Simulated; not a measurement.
# Te4Pt3: lattice vibrations and screening, part 2 of 2

This session takes Te4Pt3 and sets out to relax to small forces and stress, compute the phonons at Γ and, if it has a gap, its response to an electric field and read the electric field gradients at the nuclei.

DFT PBEsol, scalar-relativistic, plane waves, PAW. Earlier steps stand in the parts before.

## 3. Linear response at Γ

input.yaml

```yaml
crystal:
  lattice:
    - [1.9982392497, 1.1536839687, 11.7303380414]
    - [-1.9982392497, 1.1536839687, 11.7303380414]
    - [0.0, -2.3073679374, 11.7303380414]
  atoms:
    - { symbol: Te, position: [0.4451732058, 0.4451732058, 0.4451732058] }
    - { symbol: Te, position: [0.5548267942, 0.5548267942, 0.5548267942] }
    - { symbol: Te, position: [0.2944642121, 0.2944642121, 0.2944642121] }
    - { symbol: Te, position: [0.7055357879, 0.7055357879, 0.7055357879] }
    - { symbol: Pt, position: [0.0, 0.0, 0.0] }
    - { symbol: Pt, position: [0.1463364544, 0.1463364544, 0.1463364544] }
    - { symbol: Pt, position: [0.8536635456, 0.8536635456, 0.8536635456] }
basis:
  ecutwfc: 420
kpoints:
  mp_grid: { grid: [12, 12, 12] }
hamiltonian:
  xc: pbesol
scf:
  occupations: { method: fermi_dirac, width: 0.15 }
output:
  eigenvalues: true
phonons:
  method: dfpt
  eigenvectors: true
```

The run is started by

```bash
$ dft run input.yaml --threads 4 --pin off --max-ram 10240MiB --backend cpu --events-out ev --progress --plain --runs-dir out
```

Output:

```text
Warning: RAYON_NUM_THREADS=4 ignored (pool sized by the plan → 4); use --threads N
band count auto-derived: 72 (N_el = 118.0; filled up to band 59; 71 by the electrons, moments and atoms)
Engine: dft, x86_64-unknown-linux-gnu
Pseudopotentials: kind: paw
Pseudopotential: Te, paw, valence charge 16, recommended cutoff 420 eV (normal), Te.paw
Pseudopotential: Pt, paw, valence charge 18, recommended cutoff 420 eV (normal), Pt.paw
Functional definition: PBEsol
  exchange = pbesol_x
  correlation = pbesol_c
Crystal: 7 atoms, lattice volume = 162.254 Å³
Basis set: ecut = 420 eV, 3165 PW (Γ), exchange–correlation on 160×160×160 points (8 copies of the dense FFT grid, shifted against one another)
Bands: 72, of which v1, the nominal top of the filled ones, is band 59 counted from 1 (58 counted from 0)
Symmetry: 12 space group operations
k-points: 476 of 1728 (irreducible under 2 space group operations, time reversal used)
Non-local potential: Te, projectors of the file, l = 0: 2, l = 1: 2, l = 2: 2, l = 3: 2
Non-local potential: Pt, projectors of the file, l = 0: 3, l = 1: 2, l = 2: 2, l = 3: 1
PAW form: soft (Blöchl's): semilocal exchange-correlation on the pseudo side does not see the compensation charge
PAW frozen core: Te, regenerated for the run's functional, and the local potential with it (the file was generated under x = pbe(κ = 0.804, μ = 0.2195149727645171), c = pbe(β = 0.06672455060314922))
PAW frozen core: Pt, regenerated for the run's functional, and the local potential with it (the file was generated under x = pbe(κ = 0.804, μ = 0.2195149727645171), c = pbe(β = 0.06672455060314922))
PAW one-centre angular grid: Te, 590 points (default); XC on 64 Gauss nodes
PAW one-centre angular grid: Pt, 590 points (default); XC on 64 Gauss nodes
Initial density: superposition of atomic densities (neutral atoms: chi_scale 0, normalization atom), corrected by the library's trained network
Initial wavefunctions: pseudopotential atomic-orbital guess
Functional: x = pbesol(κ = 0.804, μ = 0.12345679012345678), c = pbesol(β = 0.046)
SCF iter   1: F=—  HF=-64760.284023 eV  |F-HF|=—  |Δ(HF+E_count)|=         —  Δρ=4.85e-3  dr2=9.62e-2  ethr=1.77e-3  ⟨swp⟩=6.4  Hψ=129280  notcnv=0  defer=418
preconditioner: auto → LDOS  [metal: Δε(μ)=0.017 eV  Ē_g=9.114 eV  σ=0.150 eV  W_gap=0.03  n_scr=50 (ndim 8)  ℏωp=21.4 eV  f_vac=0.014  D(μ)=2.28/eV (n_scr^D=4)  β→1.0]
SCF iter   2: F=—  HF=-64760.283295 eV  |F-HF|=—  |Δ(HF+E_count)|=   7.28e-4  Δρ=4.31e-3  dr2=4.44e-2  ethr=8.15e-5  ⟨swp⟩=2.0  Hψ=64381  notcnv=0  defer=644
SCF iter   3: F=—  HF=-64760.270559 eV  |F-HF|=—  |Δ(HF+E_count)|=   1.27e-2  Δρ=1.05e-3  dr2=2.55e-3  ethr=3.76e-5  ⟨swp⟩=2.0  Hψ=55862  notcnv=0  defer=644
SCF iter   4: F=—  HF=-64760.269835 eV  |F-HF|=—  |Δ(HF+E_count)|=   7.24e-4  Δρ=1.44e-4  dr2=3.44e-5  ethr=2.16e-6  ⟨swp⟩=2.0  Hψ=55774  notcnv=0  defer=644
SCF iter   5: F=—  HF=-64760.269826 eV  |F-HF|=—  |Δ(HF+E_count)|=   8.77e-6  Δρ=4.24e-5  dr2=3.70e-6  ethr=2.92e-8  ⟨swp⟩=2.0  Hψ=56287  notcnv=0  defer=644
SCF iter   6: F=—  HF=-64760.269901 eV  |F-HF|=—  |Δ(HF+E_count)|=   7.44e-5  Δρ=1.22e-5  dr2=2.79e-7  ethr=3.13e-9  ⟨swp⟩=2.1  Hψ=56758  notcnv=0  defer=554
SCF iter   7: F=—  HF=-64760.269900 eV  |F-HF|=—  |Δ(HF+E_count)|=   1.77e-8  Δρ=2.79e-6  dr2=7.43e-9  ethr=2.37e-10  ⟨swp⟩=2.0  Hψ=49233  notcnv=0  defer=553
SCF iter   8: F=—  HF=-64760.269900 eV  |F-HF|=—  |Δ(HF+E_count)|=   2.49e-9  Δρ=8.60e-7  dr2=1.13e-9  ethr=6.30e-12  ⟨swp⟩=2.1  Hψ=57400  notcnv=0  defer=551
SCF iter   9: F=—  HF=-64760.269900 eV  |F-HF|=—  |Δ(HF+E_count)|=  2.91e-11  Δρ=2.03e-7  dr2=5.82e-11  ethr=1.00e-12  ⟨swp⟩=2.0  Hψ=45489  notcnv=0  defer=551
SCF iter  10: F=-64760.269900 eV  HF=-64760.269900 eV  |F-HF|=1.46e-11  |Δ(HF+E_count)|=  7.28e-12  Δρ=6.20e-8  dr2=6.20e-12  ethr=1.00e-12  ⟨swp⟩=12.5  Hψ=178985  notcnv=0
SCF 1 converged in 10 iterations: F = -64760.269900 eV  dr2 = 6.20e-12
DFPT response loops at Γ: preconditioner auto → Kerker (q_TF=auto, 2.587 Å⁻¹) (partly filled bands, converged f_vac=0.011); β = 1.00, the filter's whole step (`scf.mixing.beta` (0.50) is not read by the response loops under this deck's `scf.mixing.preconditioner`; to damp them name `kerker` or `kerker_dos`, under which they read `scf.mixing.beta`, and type it under 1.00, their step now; both keys bind the ground state too); Broyden in place of MSR1
the response loops of the zone centre start from zero, take more passes and end by a threshold: the memory limit or budget leaves too little room for the subspace of the ground state's own states beside the solves, or none could be made (phonons.method)
```

Run time: 1.6 h. Hardware: 4 threads of Intel Xeon Platinum 8259CL at 2.50GHz (Skylake/Cascade Lake), shared host.

Time ran out before the run ended; nothing from it is used below.

## 4. Electric field gradients at the nuclei

input.yaml, as its differences from that of step 3:

```diff
@@ -22,5 +22,11 @@
 output:
+  forces: true
+  stress: true
   eigenvalues: true
-phonons:
-  method: dfpt
-  eigenvectors: true
+  efg: {}
+checkpoint:
+  read: start.run
+  write: ck
+  compress: false
+  write_wavefunctions: false
+  write_every: 100000
```

The run is started by

```bash
$ dft run input.yaml --threads 4 --pin off --max-ram 10240MiB --backend cpu --events-out ev --progress --plain --runs-dir out
```

Output:

```text
Warning: RAYON_NUM_THREADS=4 ignored (pool sized by the plan → 4); use --threads N
basis.fft_grid_basis auto: the FFT boxes are laid along the combinations [[1, 0, -1], [0, 1, -1], [0, 0, 1]] of the cell's own vectors, 3.996, 3.996 and 11.955 Å long. The dense box has 27×27×80 points. Along the cell's own vectors, as sized, it would have 80×80×80, 8.78 times as many. Of the 12 symmetry operations that the crystal satisfies within crystal.symmetry.tolerance (time reversal apart; of a slab, those that keep its plane) the dense box along the cell's own vectors carries 12, and the one as laid loses 8 of those. basis.fft_grid_basis: typed keeps the cell's own vectors: state it where this run's energies or levels are differenced outside the engine with another run's, or held beside a run that keeps those vectors.
band count auto-derived: 72 (N_el = 118.0; filled up to band 59; 71 by the electrons, moments and atoms)
Te, Pt: output.efg is read without spin–orbit coupling, which moves field gradients at and beside such atoms by some per cent and up to a factor of two; PAW files take it under magnetization.noncollinear and magnetization.spin_orbit
[... 7 set-up lines as earlier in the session ...]
Crystal: 7 atoms, lattice volume = 162.254 Å³
Basis set: ecut = 420 eV, 3165 PW (Γ), FFT grids on a1−a3, a2−a3, a3, exchange–correlation on 54×54×160 points (8 copies of the dense FFT grid, shifted against one another)
Bands: 72, of which v1, the nominal top of the filled ones, is band 59 counted from 1 (58 counted from 0)
[... 2 set-up lines as earlier in the session ...]
k-points: 189 of 1728
[... 7 set-up lines as earlier in the session ...]
Initial density: read from a saved state, or passed on in memory by an earlier SCF of this step, an earlier step, the calling program or the single point that the run made first
[... 2 set-up lines as earlier in the session ...]
iter 1 solved again at ethr=1.32e-7 eV; its pass at ethr=3.10e-3 eV (dr2=1.56e-4 eV) is discarded
SCF iter   1: F=—  HF=-64760.269894 eV  |F-HF|=—  |Δ(HF+E_count)|=         —  Δρ=4.45e-7  dr2=2.14e-10  ethr=1.32e-7  ⟨swp⟩=4.0  Hψ=86504  notcnv=0
eigensolver tolerance schedule: the retry pair's looser diagonalisation over-reported the residual by 729645.31 of it (diagonalisation noise at an unbounded share of the residual, at the tolerance the schedule requests for it); recorded, not acted on — ethr = c·dr2/N_el stays at c = 1.0e-1
preconditioner: auto → LDOS  [metal: Δε(μ)=0.005 eV  Ē_g=9.127 eV  σ=0.150 eV  W_gap=0.01  n_scr=50 (ndim 8)  ℏωp=21.4 eV  f_vac=0.011  D(μ)=2.29/eV (n_scr^D=4)  β→1.0]
SCF iter   2: F=—  HF=-64760.269900 eV  |F-HF|=—  |Δ(HF+E_count)|=   6.12e-6  Δρ=5.48e-7  dr2=5.09e-10  ethr=1.00e-12  ⟨swp⟩=9.6  Hψ=66052  notcnv=0
SCF iter   3: F=-64760.269900 eV  HF=-64760.269900 eV  |F-HF|=2.91e-11  |Δ(HF+E_count)|=  8.00e-11  Δρ=2.49e-7  dr2=5.46e-11  ethr=1.00e-12  ⟨swp⟩=1.0  Hψ=28852  notcnv=0
SCF 1 converged in 3 iterations: F = -64760.269900 eV  dr2 = 5.46e-11
SCF converged after 3 iterations
Free energy (F): -64760.269900 eV
Harris-Foulkes:  -64760.269900 eV  (|F-HF|=2.91e-11)
Internal energy: -64760.095380 eV  (E = F + TS)
E sigma→0 (E₀):  -64760.182640 eV
Entropy (-TS):   -0.174520 eV (-24.931 meV/atom)
Fermi energy:    14.209790 eV
--- Per-component energies (eV) ---
  E_band       = -1618.745720
  E_kinetic    = 2644.446597
  E_local      = -11539.070890  (includes V_loc(G=0)·N_el)
  E_nonlocal   = -623.496756
  E_hartree    = 5813.149165
  E_xc         = -1278.077717
  E_vxc        = -1328.738876  (∫ρ·V_xc dr)
  E_paw        = -46290.155025  (= ΣΔE_a)
  E_vpaw       = -2398.183707  (= ΣTr[D̂ρ^β])
  E_aug_tail   = -0.000137  (compensation charges beyond the density's cutoff)
  E_ewald      = -13489.250822
  E_core_change = 2.360204  (= ΣΔE_core)
  E_smearing   = -0.174520  (= −TS)
  E_closure    = 0.000000  (closes the sum)
  Σ components = -64760.269900   (vs F -64760.269900, Δ=0.00e0)
--- Forces (eV/Å), atoms counted from 1 ---
  atom   1  Te    -0.00000000     0.00000000     0.00010641
  atom   2  Te     0.00000000    -0.00000000    -0.00010641
  atom   3  Te    -0.00000000    -0.00000000     0.00004884
  atom   4  Te     0.00000000     0.00000000    -0.00004884
  atom   5  Pt     0.00000000     0.00000000    -0.00000000
  atom   6  Pt     0.00000000     0.00000000     0.00004284
  atom   7  Pt    -0.00000000    -0.00000000    -0.00004284
  max |Σ_I F_I| component: 7.23e-20 eV/Å
--- Stress (GPa, compression-positive) ---
        0.000502      -0.000000       0.000000
       -0.000000       0.000502       0.000000
        0.000000       0.000000      -0.000825
  P = ⅓ Tr σ = 0.0001 GPa (0.001 kbar)
--- PAW observables at the nuclei: V_zz in 10²¹ V/m², potentials from the cell's mean, atoms counted from 1 ---
  atom   1  Te V_zz =    -5.178204   η = 0.0000   by run symmetry: allowed
            electrostatic potential = -8653.592033 V   contact ρ = none
  atom   2  Te V_zz =    -5.178204   η = 0.0000   by run symmetry: allowed
            electrostatic potential = -8653.592033 V   contact ρ = none
  atom   3  Te V_zz =    -0.974929   η = 0.0000   by run symmetry: allowed
            electrostatic potential = -8653.590424 V   contact ρ = none
  atom   4  Te V_zz =    -0.974929   η = 0.0000   by run symmetry: allowed
            electrostatic potential = -8653.590424 V   contact ρ = none
  atom   5  Pt V_zz =    +6.983083   η = 0.0000   by run symmetry: allowed
            electrostatic potential = -16117.318767 V   contact ρ = none
  atom   6  Pt V_zz =    +1.668796   η = 0.0000   by run symmetry: allowed
            electrostatic potential = -16117.909821 V   contact ρ = none
  atom   7  Pt V_zz =    +1.668796   η = 0.0000   by run symmetry: allowed
            electrostatic potential = -16117.909821 V   contact ρ = none
--- Band table (eV; the first three rows and the last of 189) ---
  k-point 0: bands = ["-84.8462", "-84.2555", "-84.2330", "-39.0651", "-39.0651", "-38.9882", "-38.5726", "-38.5726", "-38.4337", "-38.4337", "-38.3832", "-38.2860", "-23.1038", "-23.1038", "-23.1015", "-23.1015", "-23.0912", "-23.0912", "-23.0902", "-23.0902", "-23.0899", "-23.0899", "-23.0891", "-23.0890", "-23.0804", "-23.0804", "-23.0772", "-23.0772", "-23.0768", "-23.0768", "-23.0758", "-23.0726", "0.4524", "1.4133", "1.5137", "3.1660", "7.3808", "8.6496", "8.6496", "8.7108", "8.7108", "9.2933", "9.2933", "9.3045", "9.6203", "10.5408", "10.5408", "11.1366", "11.1366", "12.1698", "12.2927", "12.2927", "12.3999", "12.5092", "13.6089", "13.6089", "14.8300", "14.8300", "15.4496", "16.2298", "16.2298", "16.4449", "16.4449", "16.4739", "17.5652", "19.0101", "19.1193", "19.8180", "20.0858", "20.0858", "20.6116", "20.6116"]
  k-point 1: bands = ["-84.8462", "-84.2551", "-84.2333", "-39.0653", "-39.0652", "-38.9881", "-38.5738", "-38.5725", "-38.4420", "-38.4327", "-38.3753", "-38.2861", "-23.1037", "-23.1036", "-23.1016", "-23.1014", "-23.0916", "-23.0911", "-23.0906", "-23.0904", "-23.0900", "-23.0895", "-23.0886", "-23.0879", "-23.0807", "-23.0804", "-23.0775", "-23.0771", "-23.0768", "-23.0766", "-23.0755", "-23.0724", "0.5286", "1.4651", "1.5752", "3.1573", "7.4597", "8.5675", "8.6787", "8.7117", "8.7271", "9.1669", "9.3903", "9.4248", "9.6284", "10.4662", "10.4982", "11.0119", "11.0373", "11.9450", "12.2068", "12.2943", "12.5528", "12.5642", "13.5088", "13.5159", "14.2079", "14.8702", "15.2082", "15.7160", "15.8812", "16.4060", "16.7632", "16.7647", "18.0523", "19.0079", "19.3719", "19.4704", "20.0046", "20.3057", "20.8703", "21.0055"]
  k-point 2: bands = ["-84.8462", "-84.2541", "-84.2343", "-39.0660", "-39.0653", "-38.9881", "-38.5768", "-38.5721", "-38.4586", "-38.4300", "-38.3598", "-38.2866", "-23.1033", "-23.1029", "-23.1020", "-23.1011", "-23.0927", "-23.0914", "-23.0910", "-23.0906", "-23.0892", "-23.0889", "-23.0881", "-23.0864", "-23.0814", "-23.0806", "-23.0778", "-23.0769", "-23.0768", "-23.0761", "-23.0749", "-23.0719", "0.7505", "1.6162", "1.7467", "3.1312", "7.6649", "8.3854", "8.6382", "8.7394", "8.8091", "9.0371", "9.5055", "9.6569", "9.7571", "10.1682", "10.4056", "10.8027", "10.8545", "11.4067", "12.0620", "12.2352", "12.4746", "12.7362", "13.2642", "13.2909", "13.4849", "14.3517", "14.7368", "15.3577", "15.5144", "16.0733", "16.7542", "17.1561", "18.1161", "19.1002", "19.5625", "20.0034", "20.1157", "20.2613", "20.8475", "21.1749"]
  k-point 188: bands = ["-84.8462", "-84.2555", "-84.2330", "-39.0651", "-39.0651", "-38.9882", "-38.5726", "-38.5726", "-38.4337", "-38.4337", "-38.3832", "-38.2860", "-23.1039", "-23.1039", "-23.1014", "-23.1014", "-23.0912", "-23.0912", "-23.0901", "-23.0901", "-23.0899", "-23.0899", "-23.0891", "-23.0890", "-23.0804", "-23.0804", "-23.0774", "-23.0774", "-23.0766", "-23.0766", "-23.0758", "-23.0727", "0.5360", "0.9799", "2.0782", "2.8857", "8.1161", "8.2558", "8.6656", "8.6656", "8.6920", "8.6920", "9.2974", "9.2974", "9.8655", "10.5391", "10.5391", "11.1396", "11.1396", "11.8701", "12.2848", "12.2848", "12.4617", "13.5399", "13.5880", "13.5880", "14.3037", "15.0467", "15.0467", "15.6687", "15.6687", "16.8813", "16.8813", "17.1838", "17.5562", "18.3819", "19.8155", "19.8675", "19.8767", "19.8767", "20.7089", "20.7089"]
```

Run time: 22 s. Hardware: 4 threads of Intel Xeon Platinum 8259CL at 2.50GHz (Skylake/Cascade Lake), shared host; peak memory 1.6 GiB.

Field gradients at the distinct sites:

```csv
atom,V_zz (10²¹ V/m²),η
Te1,-5.18,0.00
Te3,-0.975,0.00
Pt5,6.98,0.00
Pt6,1.67,0.00
```

## 5. Summary of results

This closing draws on all 2 parts.

```
             quantity                  value
largest V_zz, in size  6.98 ×10²¹ V/m² at Pt
```

In words: 1 run did not end normally (timeout), so the aim is met only in part. Pt5 feels the strongest gradient, 6.98 ×10²¹ V/m². η is zero at all sites: each lies on an axis of threefold or higher symmetry, or has no gradient. Spin-orbit coupling is left out, which matters for gradients at heavy nuclei. Spin-orbit coupling is left out for Pt, Te. For a metal these values are sensitive to the k mesh. Measured lattice constant a of Te4Pt3: 3.99 Å (“Unveiling the Mechanisms Ruling the Efficient Hydrogen Evolution Reaction with Mitrofanovite Pt3Te4”, 2021, pmc:8436201). This calculation gives 3.996 Å (+0.2 %). That is the cell relaxed with PBEsol. Measured lattice constant c of Te4Pt3: 35.4 Å (“Unveiling the Mechanisms Ruling the Efficient Hydrogen Evolution Reaction with Mitrofanovite Pt3Te4”, 2021, pmc:8436201). This calculation gives 35.191 Å (-0.6 %). The calculation is for a static lattice.

The cell is layered and no dispersion term is used, so the spacing and stiffness across the layers are uncertain.
